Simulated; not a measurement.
# GeNS (doublet): relaxing a cheap start

Aim: relax a generated start of GeNS (doublet) and see which bonds hold.

The runs use an electronic-structure code, Gaussian basis; UKS PBE0/def2-TZVP.

## (1) Starting geometry

3 atoms, charge 0, spin multiplicity 2.

Atoms are counted from 1 here; the program's logs count them from 0.

Bond lengths: Ge1–N2 1.667 Å, N2–S3 1.588 Å. Angles: Ge1–N2–S3 180.0°.

The start was built by rule and, where that kept it together, relaxed with GFN2-xTB. Sticks and bond lists go by distance. No spin-orbit coupling is included. 

## (2) The run

in.yaml reads:

```yaml
crystal:
  periodic: [false, false, false]
  atoms:
    - {symbol: Ge, position_ang: [0.000000, 0.000000, -1.640944]}
    - {symbol: N, position_ang: [0.000000, 0.000000, 0.026477]}
    - {symbol: S, position_ang: [0.000000, 0.000000, 1.614466]}
basis:
  gaussian: {orbitals: def2-TZVP}
magnetization: {spin_polarized: true, initial_magnetization: 1}
hamiltonian: {xc: pbe0}
relax: {f_tol: 0.004, max_steps: 80}
```

Started as:

```sh
$ dft run in.yaml --threads 1 --pin off --events-out ev --progress --plain --max-ram 2176MiB
```

Log (excerpt; [...] marks lines left out):

```text
Functional definition: PBE0
  name "PBE0"
  cite "Adamo & Barone, J. Chem. Phys. 110, 6158 (1999) doi:10.1063/1.478522"
  cite "Perdew, Burke & Ernzerhof, Phys. Rev. Lett. 77, 3865 (1996) doi:10.1103/PhysRevLett.77.3865"
  parent pbe
[...]
827 factors; their error is unknown
[...]
mean field -68830.43097278 eV, -2529.4716833077 hartree, gradient 1.3e-5 eV, S^2 0.757549; 2 other end points of the search recorded, 0 dependent functions left out
[...]
reference -68830.43099291 eV, -2529.4716840475 hartree; 28, 27 occupied and 88, 89 virtual orbitals, 827 factors
relax step   1: F+E_penalty+E_count = -68830.43097278 eV  Δ(F+E_penalty+E_count) = +0.000e0 eV  max|allowed force component| = 1.934e0 eV/Å  Δτ_max = 0.0000 Å  (62 SCF iters, accepted)
[...]
relax step   4: F+E_penalty+E_count = -68830.46101266 eV  Δ(F+E_penalty+E_count) = -7.286e-5 eV  max|allowed force component| = 9.732e-3 eV/Å  Δτ_max = 0.0016 Å  (48 SCF iters, accepted)
[...]
relax step   5: F+E_penalty+E_count = -68830.46101444 eV  Δ(F+E_penalty+E_count) = -1.774e-6 eV  max|allowed force component| = 1.478e-5 eV/Å  Δτ_max = 0.0002 Å  (34 SCF iters, accepted)
827 factors; their error is unknown
[...]
mean field -68830.46101444 eV, -2529.4727873184 hartree, gradient 2.6e-5 eV, S^2 0.758382; 3 other end points of the search recorded, 0 dependent functions left out
[...]
reference -68830.46103453 eV, -2529.4727880569 hartree; 28, 27 occupied and 88, 89 virtual orbitals, 827 factors
Total energy: -68830.46103453 eV, -2529.4727880569 hartree
Atom 0 at    -0.000000    -0.000000    -1.657605 Å, force     0.000000    -0.000000     0.000007 eV/Å
Atom 1 at     0.000000     0.000000     0.046191 Å, force    -0.000000     0.000000     0.000008 eV/Å
Atom 2 at    -0.000000    -0.000000     1.611412 Å, force     0.000000    -0.000000    -0.000015 eV/Å
Dipole moment:    -0.000000    -0.000000    -0.407054 e Å
```

Wall time 20 s (1 thread of AMD EPYC 9R45, shared host); peak memory 0.29 GiB.

Step by step:

```tsv
step	energy from step 1 (eV)	largest force component (eV/Å)
1	0.0000	1.9335
2	-0.0212	1.0631
3	-0.0300	0.0603
4	-0.0300	0.0097
5	-0.0300	0.0000
```

Bond lengths before and after, largest changes first:

```tsv
bond	before (Å)	after (Å)	change (Å)
Ge1–N2	1.667	1.704	+0.036
N2–S3	1.588	1.565	-0.023
```

Mulliken charges at the end point, from the report:

```tsv
atom	value (e)
Ge1	0.29
N2	-0.32
S3	0.03
```

At the end: Bond lengths: Ge1–N2 1.704 Å, N2–S3 1.565 Å. Angles: Ge1–N2–S3 180.0°.

## (3) Summary of results

| quantity | value |
| --- | --- |
| steps | 5 |
| energy gained | 0.030 eV |
| shift from the start (rms) | 0.015 Å |
| total energy | -68830.4610 eV |
| dipole moment | 1.96 D |
| ⟨S²⟩ | 0.758 |

**Reading.** The bonds of the start are those of the end. Ge1–N2 went from 1.667 to 1.704 Å. No vibrations were run, so this is a stationary point, not a proven minimum, and this spin need not be the ground state's.
